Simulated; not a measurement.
**H2BrO (doublet): one geometry, many settings at distance Br1–H2 along a hydrogen transfer = 1.473 Å**

What do other methods and options give for H2BrO (doublet) at this geometry, and how long do they take?

Computed with an electronic-structure code, Gaussian basis. Level: the settings change from run to run.

9 further runs of the same task are left out: 2 for a mislabelled method, 2 for a known fault of the program, 3 that didn't finish, 2 set aside as unsound or not needed.

**1. The geometry**

The geometry derives from fragments relaxed apart (PBE0/def2-TZVP) and kept rigid, so it is no stationary point. A hydrogen atom is moved between rigid fragments. No spin-orbit coupling is included. The filled d shell of Br may be among the frozen orbitals whatever the setting's name suggests; the logs give the count.

4 atoms, charge 0, spin multiplicity 2.

Atoms are counted from 1 here; the program's logs count them from 0.

Bond lengths: Br1–H2 1.473 Å, O3–H4 0.973 Å.

**2. BCCD(T) on UHF/STO-3G**

Input file in.yaml:

```yaml
crystal:
  periodic: [false, false, false]
  atoms:
    - {symbol: Br, position_ang: [-1.820715, 0.234988, 0.000000]}
    - {symbol: H, position_ang: [-0.347715, 0.234988, 0.000000]}
    - {symbol: O, position_ang: [0.958285, 0.234988, 0.000000]}
    - {symbol: H, position_ang: [1.210144, -0.704963, 0.000000]}
basis:
  gaussian: {orbitals: STO-3G}
magnetization: {spin_polarized: true, initial_magnetization: 1}
correlation: {method: bccd_t, electrons: valence}
accuracy: high
output: {forces: true}
```

On the command line:

```
dft run in.yaml --threads 1 --pin off --events-out ev --progress --plain --max-ram 2393MiB
```

The program printed:

```text
Functional definition: HF
  name "HF"
  cite "Fock, Z. Phys. 61, 126 (1930) doi:10.1007/BF01340294"
  parent pbe
  exchange = exact_x
  correlation = 0
320 factors; integrals over basis functions are off by at most 4.5e-8 eV
mean field evaluation 1: about -71281.4081 eV, gradient 8.2e0 eV
mean field evaluation 2: about -71281.4632 eV, gradient 8.3e0 eV
mean field evaluation 4: about -71282.3697 eV, gradient 5.0e-1 eV
mean field evaluation 8: about -71282.3721 eV, gradient 3.9e-2 eV
mean field evaluation 16: about -71282.2113 eV, gradient 2.4e0 eV
mean field evaluation 32: about -71282.2768 eV, gradient 1.2e0 eV
mean field evaluation 64: about -71282.3002 eV, gradient 1.1e-3 eV
mean field evaluation 96: about -71279.0134 eV, gradient 2.1e-3 eV
mean field -71282.37208734 eV, -2619.5788572824 hartree, gradient 1.2e-8 eV, S^2 0.754957; 8 other end points of the search recorded, 0 dependent functions left out
determinant -71282.37208734 eV, -2619.5788572824 hartree, with singles and doubles -71283.58913464 eV, -2619.6235829461 hartree
determinant -71282.30018938 eV, -2619.5762150814 hartree, with singles and doubles -71283.69967599 eV, -2619.6276452655 hartree
determinant -71279.03126572 eV, -2619.4560843527 hartree, with singles and doubles -71280.65884362 eV, -2619.5158967371 hartree
determinant -71279.01343535 eV, -2619.4554290984 hartree, with singles and doubles -71280.66377286 eV, -2619.5160778835 hartree
determinant -71282.37208734 eV, -2619.5788572824 hartree, with singles and doubles -71283.58893308 eV, -2619.6235755387 hartree
determinant -71282.30018938 eV, -2619.5762150814 hartree, with singles and doubles -71283.69940490 eV, -2619.6276353032 hartree
mean field evaluation 128: about -71282.3002 eV, gradient 1.2e-7 eV
10 core orbitals not correlated: weight in the atoms' cores, before any rotation towards them, 1.000 or more for the frozen orbitals, at most 0.000 for the correlated occupied ones
reference -71282.30018938 eV, -2619.5762150814 hartree; 13, 12 occupied and 2, 3 virtual orbitals, 320 factors
second order -0.93616861 eV of doubles, -0.00000000 eV of singles
cycle   1  -1.39977958 eV  change   -5.6e-4 eV  update   3.9e-3
cycle   2  -1.39839492 eV  change    1.4e-3 eV  update   1.1e-3
cycle   3  -1.39804954 eV  change    3.5e-4 eV  update   4.7e-4
cycle   4  -1.39818239 eV  change   -1.3e-4 eV  update   2.1e-4
cycle   5  -1.39834368 eV  change   -1.6e-4 eV  update   9.2e-5
cycle   6  -1.39839664 eV  change   -5.3e-5 eV  update   3.0e-5
cycle   7  -1.39841605 eV  change   -1.9e-5 eV  update   1.3e-5
cycle   8  -1.39841479 eV  change    1.3e-6 eV  update   5.3e-6
cycle   9  -1.39841111 eV  change    3.7e-6 eV  update   2.5e-6
cycle  10  -1.39840996 eV  change    1.2e-6 eV  update   1.0e-6
cycle  11  -1.39840970 eV  change    2.5e-7 eV  update   3.4e-7
cycle  12  -1.39840971 eV  change   -6.2e-9 eV  update   8.7e-8
cycle  13  -1.39840973 eV  change   -2.2e-8 eV  update   4.7e-8
cycle  14  -1.39840971 eV  change    1.8e-8 eV  update   3.1e-8
cycle  15  -1.39840972 eV  change   -5.1e-9 eV  update   2.1e-8
cycle  16  -1.39840975 eV  change   -2.9e-8 eV  update   3.9e-8
cycle  17  -1.39840976 eV  change   -1.5e-8 eV  update   1.7e-8
cycle  18  -1.39840977 eV  change   -4.5e-9 eV  update   6.4e-9
cycle  19  -1.39840977 eV  change   -2.3e-9 eV  update   3.2e-9
cycle  20  -1.39840977 eV  change  -2.9e-10 eV  update   1.4e-9
perturbative correction -0.00724064 eV, -0.0002660887 hartree
the calculation of the forces begins
Total energy: -71283.70583979 eV, -2619.6278717812 hartree
Atom 0 at    -1.820715     0.234988     0.000000 Å, force    -1.641896    -0.121429     0.000000 eV/Å
Atom 1 at    -0.347715     0.234988     0.000000 Å, force     0.583592     0.154405    -0.000000 eV/Å
Atom 2 at     0.958285     0.234988     0.000000 Å, force     0.182666     3.774129     0.000000 eV/Å
Atom 3 at     1.210144    -0.704963     0.000000 Å, force     0.875638    -3.807106     0.000000 eV/Å
Dipole moment:     0.413408    -0.260719    -0.000000 e Å
```

Wall time 2.4 s (1 thread of AMD EPYC 7R43, shared host).

From the report: ⟨S²⟩ of the determinant 0.774 (pure doublet: 0.75); correlation -1.4057 eV; largest double amplitude 0.08.

**3. MP2 on UHF/cc-pVDZ**

in.yaml: that of step 2 with these lines changed.

```diff
@@ -8,6 +8,5 @@
 basis:
-  gaussian: {orbitals: STO-3G}
+  gaussian: {orbitals: cc-pVDZ, point_charges: [{charge: 0.50, position_ang: [5.799, -0.843, 0.744]}]}
 magnetization: {spin_polarized: true, initial_magnetization: 1}
-correlation: {method: bccd_t, electrons: valence}
-accuracy: high
-output: {forces: true}
+hamiltonian: {pseudopotentials: {relativity: none}}
+correlation: {method: mp2, electrons: all}
```

The command is unchanged.

The program printed:

```text
Functional definition: HF
  name "HF"
  cite "Fock, Z. Phys. 61, 126 (1930) doi:10.1007/BF01340294"
  parent pbe
  exchange = exact_x
  correlation = 0
531 factors; integrals over basis functions are off by at most 1.5e-3 eV
mean field evaluation 1: about -72059.7450 eV, gradient 2.9e1 eV
mean field evaluation 2: about -72059.7560 eV, gradient 2.9e1 eV
mean field evaluation 4: about -72062.9950 eV, gradient 2.3e0 eV
mean field evaluation 8: about -72063.0230 eV, gradient 6.1e-1 eV
mean field evaluation 16: about -72063.1665 eV, gradient 4.9e-1 eV
mean field evaluation 32: about -72060.7846 eV, gradient 1.9e1 eV
mean field evaluation 64: about -72064.3205 eV, gradient 7.6e0 eV
mean field -72064.88018479 eV, -2648.3354994608 hartree, gradient 1.3e-6 eV, S^2 0.783066; 7 other end points of the search recorded, 0 dependent functions left out
reference -72064.88018479 eV, -2648.3354994608 hartree; 23, 22 occupied and 28, 29 virtual orbitals, 531 factors
second order -8.62336465 eV of doubles, -0.00000000 eV of singles
Total energy: -72073.50354944 eV, -2648.6524022667 hartree
```

It took 2.9 s on 1 thread of AMD EPYC 7R43, shared host.

From the report: ⟨S²⟩ of the determinant 0.783 (pure doublet: 0.75).

**4. CCSD on ROHF/cc-pVDZ**

Input file in.yaml:

```yaml
crystal:
  periodic: [false, false, false]
  atoms:
    - {symbol: Br, position_ang: [-1.820715, 0.234988, 0.000000]}
    - {symbol: H, position_ang: [-0.347715, 0.234988, 0.000000]}
    - {symbol: O, position_ang: [0.958285, 0.234988, 0.000000]}
    - {symbol: H, position_ang: [1.210144, -0.704963, 0.000000]}
basis:
  gaussian: {orbitals: cc-pVDZ}
magnetization: {spin_polarized: false, initial_magnetization: 1}
correlation: {method: ccsd, electrons: outside_noble_gas}
accuracy: high
output: {forces: true}
```

Launched as before.

The program printed:

```text
Functional definition: HF
  name "HF"
  cite "Fock, Z. Phys. 61, 126 (1930) doi:10.1007/BF01340294"
  parent pbe
  exchange = exact_x
  correlation = 0
963 factors; integrals over basis functions are off by at most 4.8e-9 eV
mean field evaluation 1: about -72059.5600 eV, gradient 4.0e1 eV
mean field evaluation 2: about -72059.5778 eV, gradient 4.0e1 eV
mean field evaluation 4: about -72062.0161 eV, gradient 1.9e1 eV
mean field evaluation 8: about -72062.8753 eV, gradient 9.1e-1 eV
mean field evaluation 16: about -72062.8846 eV, gradient 1.3e-6 eV
mean field evaluation 32: about -72064.8670 eV, gradient 6.3e-1 eV
mean field evaluation 64: about -72062.8846 eV, gradient 1.4e-7 eV
mean field evaluation 96: about -72064.7674 eV, gradient 5.7e-1 eV
mean field evaluation 128: about -72064.7637 eV, gradient 1.5e-8 eV
mean field evaluation 160: about -72064.7637 eV, gradient 2.7e-6 eV
mean field evaluation 192: about -72056.7166 eV, gradient 2.0e1 eV
mean field evaluation 224: about -72060.2059 eV, gradient 1.6e1 eV
mean field evaluation 256: about -72064.1484 eV, gradient 5.0e0 eV
mean field evaluation 288: about -72060.6270 eV, gradient 5.3e0 eV
mean field evaluation 320: about -72062.8646 eV, gradient 2.5e0 eV
mean field evaluation 352: about -72064.8688 eV, gradient 4.7e-4 eV
mean field -72064.86883257 eV, -2648.3350822744 hartree, gradient 2.9e-8 eV, S^2 0.750000; 11 other end points of the search recorded, 0 dependent functions left out
mean field evaluation 384: about -72064.7641 eV, gradient 6.2e0 eV
mean field evaluation 416: about -72062.9840 eV, gradient 2.2e-1 eV
mean field evaluation 448: about -72062.4271 eV, gradient 1.9e1 eV
mean field evaluation 480: about -72064.9863 eV, gradient 2.7e-1 eV
determinant -72064.86883257 eV, -2648.3350822744 hartree, with singles and doubles -72073.46171276 eV, -2648.6508647971 hartree
determinant -72064.76369930 eV, -2648.3312186979 hartree, with singles and doubles -72073.72995037 eV, -2648.6607223472 hartree
determinant -72062.88463513 eV, -2648.2621643635 hartree, with singles and doubles -72072.06562482 eV, -2648.5995595115 hartree
determinant -72062.82650053 eV, -2648.2600279565 hartree, with singles and doubles -72072.04994572 eV, -2648.5989833151 hartree
determinant -72064.86883257 eV, -2648.3350822744 hartree, with singles and doubles -72073.46995486 eV, -2648.6511676887 hartree
determinant -72064.76369930 eV, -2648.3312186979 hartree, with singles and doubles -72073.73333489 eV, -2648.6608467261 hartree
15 core orbitals not correlated: weight in the atoms' cores, before any rotation towards them, 1.000 or more for the frozen orbitals, at most 0.000 for the correlated occupied ones
reference -72064.76369930 eV, -2648.3312186979 hartree; 8, 7 occupied and 28, 29 virtual orbitals, 963 factors
second order -8.03518288 eV of doubles, -0.11545450 eV of singles
cycle   1  -8.96963041 eV  change    5.2e-6 eV  update   5.0e-6
cycle   2  -8.96962649 eV  change    3.9e-6 eV  update   3.4e-6
cycle   3  -8.96962297 eV  change    3.5e-6 eV  update   3.2e-6
cycle   4  -8.96962435 eV  change   -1.4e-6 eV  update   1.8e-6
cycle   5  -8.96962420 eV  change    1.5e-7 eV  update   7.6e-7
cycle   6  -8.96962432 eV  change   -1.1e-7 eV  update   4.0e-7
cycle   7  -8.96962458 eV  change   -2.7e-7 eV  update   1.7e-7
cycle   8  -8.96962476 eV  change   -1.8e-7 eV  update   5.9e-8
cycle   9  -8.96962483 eV  change   -6.7e-8 eV  update   3.1e-8
cycle  10  -8.96962465 eV  change    1.9e-7 eV  update   7.9e-8
cycle  11  -8.96962464 eV  change   6.5e-10 eV  update   2.4e-8
cycle  12  -8.96962464 eV  change    2.8e-9 eV  update   8.0e-9
cycle  13  -8.96962464 eV  change   -2.8e-9 eV  update   4.4e-9
cycle  14  -8.96962465 eV  change   -2.7e-9 eV  update   2.3e-9
cycle  15  -8.96962465 eV  change   -2.5e-9 eV  update   1.3e-9
cycle  16  -8.96962465 eV  change  -5.8e-10 eV  update  6.7e-10
the calculation of the forces begins
Total energy: -72073.73332395 eV, -2648.6608463239 hartree
Atom 0 at    -1.820715     0.234988     0.000000 Å, force    -1.245082    -0.176834    -0.000000 eV/Å
Atom 1 at    -0.347715     0.234988     0.000000 Å, force     0.996596     0.259959     0.000000 eV/Å
Atom 2 at     0.958285     0.234988     0.000000 Å, force     0.328343     0.222031     0.000000 eV/Å
Atom 3 at     1.210144    -0.704963     0.000000 Å, force    -0.079856    -0.305155    -0.000000 eV/Å
Dipole moment:     0.305335    -0.321865     0.000000 e Å
```

Run time: 20 s. Hardware: 1 thread of AMD EPYC 7R43, shared host.

From the report: correlation -8.9696 eV; T1 0.034; largest double amplitude 0.07.

**5. CCSD(T) on ROHF/def2-mTZVP**

in.yaml: that of step 4 with these lines changed.

```diff
@@ -8,6 +8,5 @@
 basis:
-  gaussian: {orbitals: cc-pVDZ}
+  gaussian: {orbitals: def2-mTZVP, fitting: {mean_field: def2-universal-jkfit}}
 magnetization: {spin_polarized: false, initial_magnetization: 1}
-correlation: {method: ccsd, electrons: outside_noble_gas}
-accuracy: high
+correlation: {method: ccsd_t, electrons: outside_noble_gas}
 output: {forces: true}
```

The command is unchanged.

The program printed:

```text
Functional definition: HF
  name "HF"
  cite "Fock, Z. Phys. 61, 126 (1930) doi:10.1007/BF01340294"
  parent pbe
  exchange = exact_x
  correlation = 0
379 factors; integrals over basis functions are off by at most 8.9e-1 eV
mean field evaluation 1: about -72060.5635 eV, gradient 4.3e1 eV
mean field evaluation 2: about -72054.6130 eV, gradient 6.9e1 eV
mean field evaluation 4: about -72064.1071 eV, gradient 9.6e0 eV
mean field evaluation 8: about -72064.3557 eV, gradient 6.5e-4 eV
mean field evaluation 16: about -72065.9567 eV, gradient 1.0e0 eV
mean field evaluation 32: about -72064.3556 eV, gradient 1.7e-2 eV
mean field evaluation 64: about -72066.0454 eV, gradient 5.6e-2 eV
mean field evaluation 96: about -72065.9411 eV, gradient 8.8e-2 eV
mean field evaluation 128: about -72064.1733 eV, gradient 2.6e1 eV
mean field evaluation 160: about -72064.3036 eV, gradient 5.8e-1 eV
mean field evaluation 192: about -72066.0464 eV, gradient 1.4e-1 eV
mean field evaluation 224: about -72064.2480 eV, gradient 3.4e0 eV
mean field evaluation 256: about -72064.1554 eV, gradient 4.5e0 eV
mean field evaluation 288: about -72066.0467 eV, gradient 2.3e-2 eV
mean field -72066.04672421 eV, -2648.3783689938 hartree, gradient 1.5e-6 eV, S^2 0.750000; 11 other end points of the search recorded, 0 dependent functions left out
mean field evaluation 320: about -72066.1467 eV, gradient 2.0e0 eV
determinant -72066.04672421 eV, -2648.3783689938 hartree, with singles and doubles -72075.04487683 eV, -2648.7090450034 hartree
determinant -72065.94123242 eV, -2648.3744922421 hartree, with singles and doubles -72075.38628247 eV, -2648.7215914293 hartree
determinant -72064.35565037 eV, -2648.3162231763 hartree, with singles and doubles -72074.20833250 eV, -2648.6783025663 hartree
determinant -72064.27557611 eV, -2648.3132805018 hartree, with singles and doubles -72074.09427419 eV, -2648.6741110008 hartree
determinant -72066.04672421 eV, -2648.3783689938 hartree, with singles and doubles -72075.07318259 eV, -2648.7100852211 hartree
determinant -72065.94123242 eV, -2648.3744922421 hartree, with singles and doubles -72075.40560909 eV, -2648.7223016694 hartree
mean field evaluation 352: about -72065.6845 eV, gradient 5.4e0 eV
15 core orbitals not correlated: weight in the atoms' cores, before any rotation towards them, 1.000 or more for the frozen orbitals, at most 0.000 for the correlated occupied ones
reference -72065.94123242 eV, -2648.3744922421 hartree; 8, 7 occupied and 43, 44 virtual orbitals, 379 factors
second order -8.52770654 eV of doubles, -0.12072165 eV of singles
cycle   1  -9.46437838 eV  change   -1.7e-6 eV  update   2.9e-6
cycle   2  -9.46437917 eV  change   -8.0e-7 eV  update   1.9e-6
cycle   3  -9.46438084 eV  change   -1.7e-6 eV  update   1.3e-6
perturbative correction -0.24958995 eV, -0.0091722614 hartree
the calculation of the forces begins
Total energy: -72075.65520321 eV, -2648.7314740841 hartree
Atom 0 at    -1.820715     0.234988     0.000000 Å, force    -1.924745    -0.150971    -0.000000 eV/Å
Atom 1 at    -0.347715     0.234988     0.000000 Å, force     1.894409     0.206918     0.000000 eV/Å
Atom 2 at     0.958285     0.234988     0.000000 Å, force     0.048400     0.469482    -0.000000 eV/Å
Atom 3 at     1.210144    -0.704963     0.000000 Å, force    -0.018063    -0.525429     0.000000 eV/Å
Dipole moment:     0.213694    -0.304951     0.000000 e Å
```

Run time: 26 s. Hardware: 1 thread of AMD EPYC 7R43, shared host.

From the report: correlation -9.7140 eV; T1 0.039; largest double amplitude 0.05.

**6. The runs in one table**

Where basis and cores are those of an earlier UCCSDT(Q)/cc-pVDZ run (-72073.9369 eV), and the state is the same kind, the miss against it is given.

```
                                     level         correlated  functions  energy (eV)  from UCCSDT(Q) (meV)   time
                     BCCD(T) on UHF/STO-3G            valence         25  -71283.7058                        2.4 s
MP2 on UHF/cc-pVDZ (beside a point charge)                all         51  -72073.5035                        2.9 s
                      CCSD on ROHF/cc-pVDZ  outside noble gas         51  -72073.7333                 203.6   20 s
                CCSD(T) on ROHF/def2-mTZVP  outside noble gas         66  -72075.6552                         26 s
```

**7. Outcome**

| quantity | value |
| --- | --- |
| runs | 4 |
| quickest | BCCD(T) on UHF/STO-3G, 2.4 s |
| slowest | CCSD(T) on ROHF/def2-mTZVP, 26 s |

Total energies in different bases, with other cores or another treatment of relativity can't be set against each other. CCSD(T) on ROHF/def2-mTZVP took 11 times as long as BCCD(T) on UHF/STO-3G; the jobs differ in more than the method.
